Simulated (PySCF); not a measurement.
# Ways to converge the SCF of ZnAs (quartet)

Aim: find out which solver settings change the answer for ZnAs (quartet).

Program: PySCF 2.14.0. Level of theory: method and basis as typed in the scripts. These are calculated values, not measurements.

3 further runs of the same task are left out: 3 that didn't finish.

## 1. The starting structure

ZnAs (quartet): 2 atoms, charge 0, spin multiplicity 4.

Bond lengths: Zn1–As2 2.247 Å.

## 2. Base script

input.py reads:

```python
from pyscf import gto, scf

mol = gto.M(
    atom='Zn 0 0 0; As 0 0 2.247',
    basis='6-31g',
    charge=0,
    spin=3,
    verbose=4,
)
mf = scf.UHF(mol)
mf.kernel()
mf.stability(internal=True, external=True)
mf.dip_moment()
print('orbital energies (hartree):', [e[max(0, n-3):n+3].round(4) for e, n in zip(mf.mo_energy, mol.nelec)])
```

The run is started by

```
$ OMP_NUM_THREADS=1 python input.py
```

Its log is not repeated here.

In short: E(SCF) = -4011.313079 Eh, 11 cycles, ⟨S²⟩ = 3.767, μ = 1.40 D, internal stable; real -> complex stable; UHF/UKS -> GHF/GKS stable.

The bond length is a typed value, not an optimised one. The quartet is typed in the script; nothing here shows that it is the ground state.

## 3. Initial guess chk

Run 1 changes initial guess: minao → chk.

input.py, as its differences from that of step 2:

```diff
@@ -10,2 +10,3 @@
 mf = scf.UHF(mol)
+mf.init_guess = 'chk'
 mf.kernel()
```

The run is started by

```
$ OMP_NUM_THREADS=1 python input.py
```

Log:

```text
PySCF version 2.14.0

[INPUT] verbose = 4
[INPUT] num. atoms = 2
[INPUT] num. electrons = 63
[INPUT] charge = 0
[INPUT] spin (= nelec alpha-beta = 2S) = 3
[INPUT] symmetry False subgroup None
[INPUT] Mole.unit = angstrom
[INPUT] Symbol           X                Y                Z      unit          X                Y                Z       unit  Magmom
[INPUT]  1 Zn     0.000000000000   0.000000000000   0.000000000000 AA    0.000000000000   0.000000000000   0.000000000000 Bohr   0.0
[INPUT]  2 As     0.000000000000   0.000000000000   2.247000000000 AA    0.000000000000   0.000000000000   4.246214601898 Bohr   0.0

nuclear repulsion = 233.148837922029
number of shells = 22
number of NR pGTOs = 180
number of NR cGTOs = 54
basis = 6-31g
ecp = {}

******** <class 'pyscf.scf.uhf.UHF'> ********
method = UHF
initial guess = chk
damping factor = 0
level_shift factor = 0
DIIS = <class 'pyscf.scf.diis.CDIIS'>
diis_start_cycle = 1
diis_space = 8
diis_damp = 0
SCF conv_tol = 1e-09
SCF conv_tol_grad = None
SCF max_cycles = 50
direct_scf = True
direct_scf_tol = 1e-13
number electrons alpha = 33  beta = 30
Set gradient conv threshold to 3.16228e-05

init E= -4010.16935075723
[... the frontier-level lines of each cycle are left out ...]

cycle= 1 E= -4011.29129403234  delta_E= -1.12  |g|= 0.145  |ddm|= 1.33
cycle= 2 E= -4011.30753753493  delta_E= -0.0162  |g|= 0.0687  |ddm|= 0.339
cycle= 3 E= -4011.31061476357  delta_E= -0.00308  |g|= 0.0282  |ddm|= 0.135
cycle= 4 E= -4011.31230405372  delta_E= -0.00169  |g|= 0.0128  |ddm|= 0.134
cycle= 5 E= -4011.31285910646  delta_E= -0.000555  |g|= 0.00577  |ddm|= 0.0916
cycle= 6 E= -4011.31300592914  delta_E= -0.000147  |g|= 0.0033  |ddm|= 0.0427
cycle= 7 E= -4011.31306857218  delta_E= -6.26e-05  |g|= 0.00133  |ddm|= 0.0325
cycle= 8 E= -4011.3130782078  delta_E= -9.64e-06  |g|= 0.000284  |ddm|= 0.0134
cycle= 9 E= -4011.31307849007  delta_E= -2.82e-07  |g|= 6.92e-05  |ddm|= 0.00224
cycle= 10 E= -4011.31307850394  delta_E= -1.39e-08  |g|= 1.57e-05  |ddm|= 0.000546
cycle= 11 E= -4011.31307850478  delta_E= -8.36e-10  |g|= 4e-06  |ddm|= 0.000102
Extra cycle  E= -4011.31307850481  delta_E= -2.73e-11  |g|= 2.07e-06  |ddm|= 1.36e-05
converged SCF energy = -4011.31307850481  <S^2> = 3.7672044  2S+1 = 4.008593
uhf_internal: lowest eigs of H = [0.11791626 0.1179578  0.22079112]
<class 'pyscf.scf.uhf.UHF'> wavefunction is stable in the internal stability analysis
uhf_real2complex: lowest eigs of H = [0.07518934 0.07519023 0.11678232]
<class 'pyscf.scf.uhf.UHF'> wavefunction is stable in the real -> complex stability analysis
uhf_external: lowest eigs of H = [1.32105572e-06 1.37929019e-02 3.36559949e-02]
<class 'pyscf.scf.uhf.UHF'> wavefunction is stable in the UHF/UKS -> GHF/GKS stability analysis
Dipole moment(X, Y, Z, Debye):  0.00000,  0.00000, -1.40065
orbital energies (hartree): [array([-0.3573, -0.3573, -0.2619,  0.0502,  0.0502,  0.1065]), array([-0.7786, -0.6186, -0.3209,  0.0106,  0.0106,  0.0307])]
```

It took 3 s on 1 thread of Intel Xeon Platinum 8488C, shared host.

Result: E(SCF) = -4011.313079 Eh (no change), 11 cycles, ⟨S²⟩ = 3.767, μ = 1.40 D, internal stable; real -> complex stable; UHF/UKS -> GHF/GKS stable.

## 4. Point-group symmetry on

Run 2 changes point-group symmetry: off → on.

input.py, as its differences from that of step 2:

```diff
@@ -7,2 +7,3 @@
     spin=3,
+    symmetry=True,
     verbose=4,
```

The run is started by

```
$ OMP_NUM_THREADS=1 python input.py
```

Log, shortened:

```text
[lines on the frontier levels of each cycle are left out]
[... 7 set-up lines left out, the same as in an earlier log ...]
[INPUT] symmetry True subgroup None
[... 6 set-up lines left out, the same as in an earlier log ...]
point group symmetry = Coov
symmetry origin: [0.         0.         2.22420765]
symmetry axis x: [1. 0. 0.]
symmetry axis y: [0. 1. 0.]
symmetry axis z: [0. 0. 1.]
num. orbitals of irrep A1 = 22
num. orbitals of irrep E1x = 12
num. orbitals of irrep E1y = 12
num. orbitals of irrep E2x = 4
num. orbitals of irrep E2y = 4
[... 6 set-up lines left out, the same as in an earlier log ...]
******** <class 'pyscf.scf.uhf_symm.SymAdaptedUHF'> ********
method = SymAdaptedUHF
initial guess = minao
[... 12 set-up lines left out, the same as in an earlier log ...]
Freeze 0 electrons in irreps []
    63 free electrons in irreps A1 E1x E1y E2x E2y
[... 1 set-up line left out, the same as in an earlier log ...]
init E= -4010.16935075723

cycle= 1 E= -4011.29129403234  delta_E= -1.12  |g|= 0.145  |ddm|= 1.33
cycle= 2 E= -4011.30753753492  delta_E= -0.0162  |g|= 0.0687  |ddm|= 0.339
cycle= 3 E= -4011.31061476357  delta_E= -0.00308  |g|= 0.0282  |ddm|= 0.135
cycle= 4 E= -4011.31230405372  delta_E= -0.00169  |g|= 0.0128  |ddm|= 0.134
cycle= 5 E= -4011.31285910646  delta_E= -0.000555  |g|= 0.00577  |ddm|= 0.0916
cycle= 6 E= -4011.31300592914  delta_E= -0.000147  |g|= 0.0033  |ddm|= 0.0427
cycle= 7 E= -4011.31306857218  delta_E= -6.26e-05  |g|= 0.00133  |ddm|= 0.0325
cycle= 8 E= -4011.3130782078  delta_E= -9.64e-06  |g|= 0.000284  |ddm|= 0.0134
cycle= 9 E= -4011.31307849007  delta_E= -2.82e-07  |g|= 6.92e-05  |ddm|= 0.00224
cycle= 10 E= -4011.31307850394  delta_E= -1.39e-08  |g|= 1.57e-05  |ddm|= 0.000546
cycle= 11 E= -4011.31307850478  delta_E= -8.33e-10  |g|= 4e-06  |ddm|= 0.000102
Extra cycle  E= -4011.31307850481  delta_E= -2.82e-11  |g|= 2.07e-06  |ddm|= 1.36e-05
converged SCF energy = -4011.31307850481  <S^2> = 3.7672044  2S+1 = 4.008593
uhf_internal: lowest eigs of H = [0.2268038  0.36754856 0.49938368]
<class 'pyscf.scf.uhf_symm.SymAdaptedUHF'> wavefunction is stable in the internal stability analysis
uhf_real2complex: lowest eigs of H = [0.1655872  0.19403754 0.23775627]
<class 'pyscf.scf.uhf_symm.SymAdaptedUHF'> wavefunction is stable in the real -> complex stability analysis
uhf_external: lowest eigs of H = [5.13860937e-08 1.37828576e-02 1.68239551e-01]
<class 'pyscf.scf.uhf_symm.SymAdaptedUHF'> wavefunction is stable in the UHF/UKS -> GHF/GKS stability analysis
Dipole moment(X, Y, Z, Debye):  0.00000,  0.00000, -1.40065
orbital energies (hartree): [array([-0.3573, -0.3573, -0.2619,  0.0502,  0.0502,  0.1065]), array([-0.7786, -0.6186, -0.3209,  0.0106,  0.0106,  0.0307])]
```

Wall time 4.2 s (1 thread of Intel Xeon Platinum 8488C, shared host).

Result: E(SCF) = -4011.313079 Eh (no change), 11 cycles, ⟨S²⟩ = 3.767, μ = 1.40 D, internal stable; real -> complex stable; UHF/UKS -> GHF/GKS stable (within the imposed point group only).

With symmetry on, only rotations that keep the point group are tested. A lower solution that breaks the symmetry may exist.

## 5. Cycle limit 200

Run 3 changes cycle limit: 50 → 200.

input.py, as its differences from that of step 2:

```diff
@@ -10,2 +10,3 @@
 mf = scf.UHF(mol)
+mf.max_cycle = 200
 mf.kernel()
```

The run is started by

```
$ OMP_NUM_THREADS=1 python input.py
```

Log:

```text
[... 31 set-up lines left out, the same as in an earlier log ...]
SCF max_cycles = 200
[... 4 set-up lines left out, the same as in an earlier log ...]
init E= -4010.16935075723
[... the frontier-level lines of each cycle are left out ...]

cycle= 1 E= -4011.29129403234  delta_E= -1.12  |g|= 0.145  |ddm|= 1.33
cycle= 2 E= -4011.30753753493  delta_E= -0.0162  |g|= 0.0687  |ddm|= 0.339
cycle= 3 E= -4011.31061476357  delta_E= -0.00308  |g|= 0.0282  |ddm|= 0.135
cycle= 4 E= -4011.31230405372  delta_E= -0.00169  |g|= 0.0128  |ddm|= 0.134
cycle= 5 E= -4011.31285910646  delta_E= -0.000555  |g|= 0.00577  |ddm|= 0.0916
cycle= 6 E= -4011.31300592914  delta_E= -0.000147  |g|= 0.0033  |ddm|= 0.0427
cycle= 7 E= -4011.31306857218  delta_E= -6.26e-05  |g|= 0.00133  |ddm|= 0.0325
cycle= 8 E= -4011.3130782078  delta_E= -9.64e-06  |g|= 0.000284  |ddm|= 0.0134
cycle= 9 E= -4011.31307849007  delta_E= -2.82e-07  |g|= 6.92e-05  |ddm|= 0.00224
cycle= 10 E= -4011.31307850394  delta_E= -1.39e-08  |g|= 1.57e-05  |ddm|= 0.000546
cycle= 11 E= -4011.31307850478  delta_E= -8.36e-10  |g|= 4e-06  |ddm|= 0.000102
Extra cycle  E= -4011.31307850481  delta_E= -2.73e-11  |g|= 2.07e-06  |ddm|= 1.36e-05
converged SCF energy = -4011.31307850481  <S^2> = 3.7672044  2S+1 = 4.008593
uhf_internal: lowest eigs of H = [0.11791626 0.1179578  0.22079112]
<class 'pyscf.scf.uhf.UHF'> wavefunction is stable in the internal stability analysis
uhf_real2complex: lowest eigs of H = [0.07518934 0.07519023 0.11678232]
<class 'pyscf.scf.uhf.UHF'> wavefunction is stable in the real -> complex stability analysis
uhf_external: lowest eigs of H = [1.32105572e-06 1.37929019e-02 3.36559949e-02]
<class 'pyscf.scf.uhf.UHF'> wavefunction is stable in the UHF/UKS -> GHF/GKS stability analysis
Dipole moment(X, Y, Z, Debye):  0.00000,  0.00000, -1.40065
orbital energies (hartree): [array([-0.3573, -0.3573, -0.2619,  0.0502,  0.0502,  0.1065]), array([-0.7786, -0.6186, -0.3209,  0.0106,  0.0106,  0.0307])]
```

It took 3.7 s on 1 thread of Intel Xeon Platinum 8488C, shared host.

This run: E(SCF) = -4011.313079 Eh (no change), 11 cycles, ⟨S²⟩ = 3.767, μ = 1.40 D, internal stable; real -> complex stable; UHF/UKS -> GHF/GKS stable.

## 6. Level shift 0.5 hartree

Run 4 changes level shift: none → 0.5 hartree.

input.py, as its differences from that of step 2:

```diff
@@ -10,2 +10,3 @@
 mf = scf.UHF(mol)
+mf.level_shift = 0.5
 mf.kernel()
```

The run is started by

```
$ OMP_NUM_THREADS=1 python input.py
```

Log:

```text
[... 24 set-up lines left out, the same as in an earlier log ...]
level_shift factor = 0.5
[... 11 set-up lines left out, the same as in an earlier log ...]
init E= -4010.16935075723
[... the frontier-level lines of each cycle are left out ...]

cycle= 1 E= -4011.2798969595  delta_E= -1.11  |g|= 0.15  |ddm|= 1.31
cycle= 2 E= -4011.29528490301  delta_E= -0.0154  |g|= 0.0719  |ddm|= 0.213
cycle= 3 E= -4011.3013333316  delta_E= -0.00605  |g|= 0.0465  |ddm|= 0.132
cycle= 4 E= -4011.30552820323  delta_E= -0.00419  |g|= 0.0328  |ddm|= 0.125
cycle= 5 E= -4011.30843817195  delta_E= -0.00291  |g|= 0.0239  |ddm|= 0.12
cycle= 6 E= -4011.31015915338  delta_E= -0.00172  |g|= 0.0183  |ddm|= 0.0958
cycle= 7 E= -4011.31154483979  delta_E= -0.00139  |g|= 0.0133  |ddm|= 0.103
cycle= 8 E= -4011.31235529843  delta_E= -0.00081  |g|= 0.00963  |ddm|= 0.0814
cycle= 9 E= -4011.31277340668  delta_E= -0.000418  |g|= 0.00694  |ddm|= 0.061
cycle= 10 E= -4011.31294874562  delta_E= -0.000175  |g|= 0.00482  |ddm|= 0.0383
cycle= 11 E= -4011.31302954019  delta_E= -8.08e-05  |g|= 0.00314  |ddm|= 0.0274
cycle= 12 E= -4011.31306070044  delta_E= -3.12e-05  |g|= 0.00196  |ddm|= 0.0167
cycle= 13 E= -4011.31307229317  delta_E= -1.16e-05  |g|= 0.0012  |ddm|= 0.01
cycle= 14 E= -4011.31307633481  delta_E= -4.04e-06  |g|= 0.000739  |ddm|= 0.00576
cycle= 15 E= -4011.31307775955  delta_E= -1.42e-06  |g|= 0.00043  |ddm|= 0.00343
cycle= 16 E= -4011.3130782556  delta_E= -4.96e-07  |g|= 0.000259  |ddm|= 0.00206
cycle= 17 E= -4011.31307842416  delta_E= -1.69e-07  |g|= 0.000153  |ddm|= 0.00121
cycle= 18 E= -4011.31307847958  delta_E= -5.54e-08  |g|= 8.84e-05  |ddm|= 0.000673
cycle= 19 E= -4011.31307849699  delta_E= -1.74e-08  |g|= 5e-05  |ddm|= 0.000362
cycle= 20 E= -4011.3130785024  delta_E= -5.41e-09  |g|= 2.81e-05  |ddm|= 0.000189
cycle= 21 E= -4011.31307850407  delta_E= -1.68e-09  |g|= 1.55e-05  |ddm|= 9.93e-05
cycle= 22 E= -4011.31307850458  delta_E= -5.13e-10  |g|= 8.44e-06  |ddm|= 5.06e-05
Extra cycle  E= -4011.31307850478  delta_E= -1.94e-10  |g|= 3.46e-06  |ddm|= 3.56e-05
converged SCF energy = -4011.31307850478  <S^2> = 3.7672051  2S+1 = 4.0085933
uhf_internal: lowest eigs of H = [0.11791334 0.11792817 0.22080262]
<class 'pyscf.scf.uhf.UHF'> wavefunction is stable in the internal stability analysis
uhf_real2complex: lowest eigs of H = [0.07519305 0.07519454 0.11677843]
<class 'pyscf.scf.uhf.UHF'> wavefunction is stable in the real -> complex stability analysis
uhf_external: lowest eigs of H = [1.15668458e-06 1.37911324e-02 3.36281119e-02]
<class 'pyscf.scf.uhf.UHF'> wavefunction is stable in the UHF/UKS -> GHF/GKS stability analysis
Dipole moment(X, Y, Z, Debye):  0.00000, -0.00000, -1.40066
orbital energies (hartree): [array([-0.3573, -0.3573, -0.2619,  0.0502,  0.0502,  0.1065]), array([-0.7786, -0.6186, -0.3209,  0.0106,  0.0106,  0.0307])]
```

Run time: 4.6 s. Hardware: 1 thread of Intel Xeon Platinum 8488C, shared host.

Outcome: E(SCF) = -4011.313079 Eh (no change), 22 cycles, ⟨S²⟩ = 3.767, μ = 1.40 D, internal stable; real -> complex stable; UHF/UKS -> GHF/GKS stable.

## 7. Initial guess huckel

Run 5 changes initial guess: minao → huckel.

input.py, as its differences from that of step 2:

```diff
@@ -10,2 +10,3 @@
 mf = scf.UHF(mol)
+mf.init_guess = 'huckel'
 mf.kernel()
```

The run is started by

```
$ OMP_NUM_THREADS=1 python input.py
```

Log:

```text
[... 22 set-up lines left out, the same as in an earlier log ...]
initial guess = huckel
[... 13 set-up lines left out, the same as in an earlier log ...]
Initial guess from on-the-fly Huckel, doi:10.1021/acs.jctc.8b01089.
Spherically averaged atomic HF for {'Zn', 'As'}
[... 1 set-up line left out, the same as in an earlier log ...]
******** <class 'pyscf.scf.atom_hf.AtomSphAverageRHF'> ********
method = AtomSphAverageRHF
[... 12 set-up lines left out, the same as in an earlier log ...]
atom = Zn
[... 1 set-up line left out, the same as in an earlier log ...]
Initial guess from minao.
init E= -1777.01576507255
cycle= 1 E= -1777.47715170947  delta_E= -0.461  |g|=    0  |ddm|= 0.307
cycle= 2 E= -1777.47950778765  delta_E= -0.00236  |g|=    0  |ddm|= 0.216
cycle= 3 E= -1777.48107109119  delta_E= -0.00156  |g|=    0  |ddm|= 0.038
cycle= 4 E= -1777.48109825114  delta_E= -2.72e-05  |g|=    0  |ddm|= 0.0329
cycle= 5 E= -1777.48109826335  delta_E= -1.22e-08  |g|=    0  |ddm|= 0.00057
cycle= 6 E= -1777.48109826337  delta_E= -1.8e-11  |g|=    0  |ddm|= 2.39e-05
Extra cycle  E= -1777.48109826337  delta_E= 1.14e-12  |g|=    0  |ddm|= 8.77e-08
Atomic HF for atom  Zn  converged. SCF energy = -1777.48109826337

******** <class 'pyscf.scf.atom_hf.AtomSphAverageRHF'> ********
method = AtomSphAverageRHF
initial guess = minao
damping factor = 0
level_shift factor = 0
DIIS = <class 'pyscf.scf.diis.CDIIS'>
diis_start_cycle = 1
diis_space = 8
diis_damp = 0
SCF conv_tol = 1e-09
SCF conv_tol_grad = None
SCF max_cycles = 50
direct_scf = True
direct_scf_tol = 1e-13
atom = As
Set gradient conv threshold to 3.16228e-05
Initial guess from minao.
init E= -2232.73433645419
cycle= 1 E= -2233.54079025864  delta_E= -0.806  |g|=    0  |ddm|= 0.28
cycle= 2 E= -2233.54143824153  delta_E= -0.000648  |g|=    0  |ddm|= 0.0543
cycle= 3 E= -2233.54163739965  delta_E= -0.000199  |g|=    0  |ddm|= 0.0198
cycle= 4 E= -2233.54163751307  delta_E= -1.13e-07  |g|=    0  |ddm|= 0.00113
cycle= 5 E= -2233.54163751643  delta_E= -3.36e-09  |g|=    0  |ddm|= 0.000314
cycle= 6 E= -2233.54163751655  delta_E= -1.14e-10  |g|=    0  |ddm|= 4.45e-05
Extra cycle  E= -2233.54163751655  delta_E= -1.82e-12  |g|=    0  |ddm|= 2.94e-06
Atomic HF for atom  As  converged. SCF energy = -2233.54163751655

init E= -4011.23153334987
[... the frontier-level lines of each cycle are left out ...]
cycle= 1 E= -4011.29653099424  delta_E= -0.065  |g|= 0.0649  |ddm|= 0.726
cycle= 2 E= -4011.30612102986  delta_E= -0.00959  |g|= 0.0361  |ddm|= 0.248
cycle= 3 E= -4011.31054154876  delta_E= -0.00442  |g|= 0.0217  |ddm|= 0.206
cycle= 4 E= -4011.31209999256  delta_E= -0.00156  |g|= 0.0117  |ddm|= 0.124
cycle= 5 E= -4011.31290560487  delta_E= -0.000806  |g|= 0.00538  |ddm|= 0.125
cycle= 6 E= -4011.31303579532  delta_E= -0.00013  |g|= 0.00289  |ddm|= 0.0386
cycle= 7 E= -4011.31307701524  delta_E= -4.12e-05  |g|= 0.000644  |ddm|= 0.0281
cycle= 8 E= -4011.31307846489  delta_E= -1.45e-06  |g|= 0.000133  |ddm|= 0.00574
cycle= 9 E= -4011.31307850129  delta_E= -3.64e-08  |g|= 3.52e-05  |ddm|= 0.00114
cycle= 10 E= -4011.31307850465  delta_E= -3.37e-09  |g|= 8.22e-06  |ddm|= 0.000211
cycle= 11 E= -4011.31307850481  delta_E= -1.6e-10  |g|= 2e-06  |ddm|= 5.5e-05
Extra cycle  E= -4011.31307850482  delta_E= -9.09e-12  |g|= 9.64e-07  |ddm|= 5.91e-06
converged SCF energy = -4011.31307850482  <S^2> = 3.7672048  2S+1 = 4.0085932
uhf_internal: lowest eigs of H = [0.11791365 0.1179222  0.2207925 ]
<class 'pyscf.scf.uhf.UHF'> wavefunction is stable in the internal stability analysis
uhf_real2complex: lowest eigs of H = [0.07518949 0.07519342 0.11677775]
<class 'pyscf.scf.uhf.UHF'> wavefunction is stable in the real -> complex stability analysis
uhf_external: lowest eigs of H = [2.32854498e-05 1.37903284e-02 3.36342459e-02]
<class 'pyscf.scf.uhf.UHF'> wavefunction is stable in the UHF/UKS -> GHF/GKS stability analysis
Dipole moment(X, Y, Z, Debye):  0.00000,  0.00000, -1.40069
orbital energies (hartree): [array([-0.3573, -0.3573, -0.2619,  0.0502,  0.0502,  0.1065]), array([-0.7786, -0.6186, -0.3209,  0.0106,  0.0106,  0.0307])]
```

It took 4.7 s on 1 thread of Intel Xeon Platinum 8488C, shared host.

This run: E(SCF) = -4011.313079 Eh (no change), 11 cycles, ⟨S²⟩ = 3.767, μ = 1.40 D, internal stable; real -> complex stable; UHF/UKS -> GHF/GKS stable.

## 8. DIIS space 12

Run 6 changes DIIS space: default → 12.

input.py, as its differences from that of step 2:

```diff
@@ -10,2 +10,3 @@
 mf = scf.UHF(mol)
+mf.diis_space = 12
 mf.kernel()
```

The run is started by

```
$ OMP_NUM_THREADS=1 python input.py
```

Log:

```text
[... 27 set-up lines left out, the same as in an earlier log ...]
diis_space = 12
[... 8 set-up lines left out, the same as in an earlier log ...]
init E= -4010.16935075723
[... the frontier-level lines of each cycle are left out ...]

cycle= 1 E= -4011.29129403234  delta_E= -1.12  |g|= 0.145  |ddm|= 1.33
cycle= 2 E= -4011.30753753493  delta_E= -0.0162  |g|= 0.0687  |ddm|= 0.339
cycle= 3 E= -4011.31061476357  delta_E= -0.00308  |g|= 0.0282  |ddm|= 0.135
cycle= 4 E= -4011.31230405372  delta_E= -0.00169  |g|= 0.0128  |ddm|= 0.134
cycle= 5 E= -4011.31285910646  delta_E= -0.000555  |g|= 0.00577  |ddm|= 0.0916
cycle= 6 E= -4011.31300592914  delta_E= -0.000147  |g|= 0.0033  |ddm|= 0.0427
cycle= 7 E= -4011.31306857218  delta_E= -6.26e-05  |g|= 0.00133  |ddm|= 0.0325
cycle= 8 E= -4011.3130782078  delta_E= -9.64e-06  |g|= 0.000284  |ddm|= 0.0134
cycle= 9 E= -4011.31307849007  delta_E= -2.82e-07  |g|= 6.92e-05  |ddm|= 0.00224
cycle= 10 E= -4011.31307850393  delta_E= -1.39e-08  |g|= 1.6e-05  |ddm|= 0.000548
cycle= 11 E= -4011.31307850479  delta_E= -8.6e-10  |g|= 3.49e-06  |ddm|= 0.000106
Extra cycle  E= -4011.31307850481  delta_E= -2.55e-11  |g|= 1.73e-06  |ddm|= 1.27e-05
converged SCF energy = -4011.31307850481  <S^2> = 3.7672045  2S+1 = 4.008593
uhf_internal: lowest eigs of H = [0.11791549 0.11794794 0.22080269]
<class 'pyscf.scf.uhf.UHF'> wavefunction is stable in the internal stability analysis
uhf_real2complex: lowest eigs of H = [0.07518888 0.07519012 0.11678136]
<class 'pyscf.scf.uhf.UHF'> wavefunction is stable in the real -> complex stability analysis
uhf_external: lowest eigs of H = [1.46008926e-06 1.37929485e-02 3.36405724e-02]
<class 'pyscf.scf.uhf.UHF'> wavefunction is stable in the UHF/UKS -> GHF/GKS stability analysis
Dipole moment(X, Y, Z, Debye):  0.00000,  0.00000, -1.40066
orbital energies (hartree): [array([-0.3573, -0.3573, -0.2619,  0.0502,  0.0502,  0.1065]), array([-0.7786, -0.6186, -0.3209,  0.0106,  0.0106,  0.0307])]
```

Run time: 4.1 s. Hardware: 1 thread of Intel Xeon Platinum 8488C, shared host.

This run: E(SCF) = -4011.313079 Eh (no change), 11 cycles, ⟨S²⟩ = 3.767, μ = 1.40 D, internal stable; real -> complex stable; UHF/UKS -> GHF/GKS stable.

## 9. All runs together

| run | E(SCF) (hartree) | from base (eV) | cycles | gap, α spin (eV) | SCF dipole (D) | after the SCF |
| --- | --- | --- | --- | --- | --- | --- |
| base | -4011.313079 | 0 | 11 | 8.49 | 1.40 | stable |
| initial guess chk | -4011.313079 | 0.0000 | 11 | 8.49 | 1.40 | stable |
| point-group symmetry on | -4011.313079 | 0.0000 | 11 | 8.49 | 1.40 | stable (point group kept) |
| cycle limit 200 | -4011.313079 | 0.0000 | 11 | 8.49 | 1.40 | stable |
| level shift 0.5 hartree | -4011.313079 | 0.0000 | 22 | 8.49 | 1.40 | stable |
| initial guess huckel | -4011.313079 | 0.0000 | 11 | 8.49 | 1.40 | stable |
| DIIS space 12 | -4011.313079 | 0.0000 | 11 | 8.49 | 1.40 | stable |

Wall time on 1 thread of Intel Xeon Platinum 8488C, shared host, start-up included: base 4.3 s; initial guess chk 3 s; point-group symmetry on 4.2 s; cycle limit 200 3.7 s; level shift 0.5 hartree 4.6 s; initial guess huckel 4.7 s; DIIS space 12 4.1 s.

Distance from each run's final energy (log10 hartree) by cycle:

| run | cycle 1 | cycle 2 | cycle 3 | cycle 5 | cycle 8 | cycle 12 |
| --- | --- | --- | --- | --- | --- | --- |
| base | -1.7 | -2.3 | -2.6 | -3.7 | -6.5 | done |
| initial guess chk | -1.7 | -2.3 | -2.6 | -3.7 | -6.5 | done |
| point-group symmetry on | -1.7 | -2.3 | -2.6 | -3.7 | -6.5 | done |
| cycle limit 200 | -1.7 | -2.3 | -2.6 | -3.7 | -6.5 | done |
| level shift 0.5 hartree | -1.5 | -1.7 | -1.9 | -2.3 | -3.1 | -4.7 |
| initial guess huckel | -1.8 | -2.2 | -2.6 | -3.8 | -7.4 | done |
| DIIS space 12 | -1.7 | -2.3 | -2.6 | -3.7 | -6.5 | done |

In words: The SCF energy stays the same, to the digits that matter, with initial guess chk or point-group symmetry on or cycle limit 200 or level shift 0.5 hartree or initial guess huckel or DIIS space 12. PySCF falls back to minao for a guess that it doesn't know or can't read, so that run repeats the base. The base needs 11 cycles and the run with level shift 0.5 hartree needs 22.
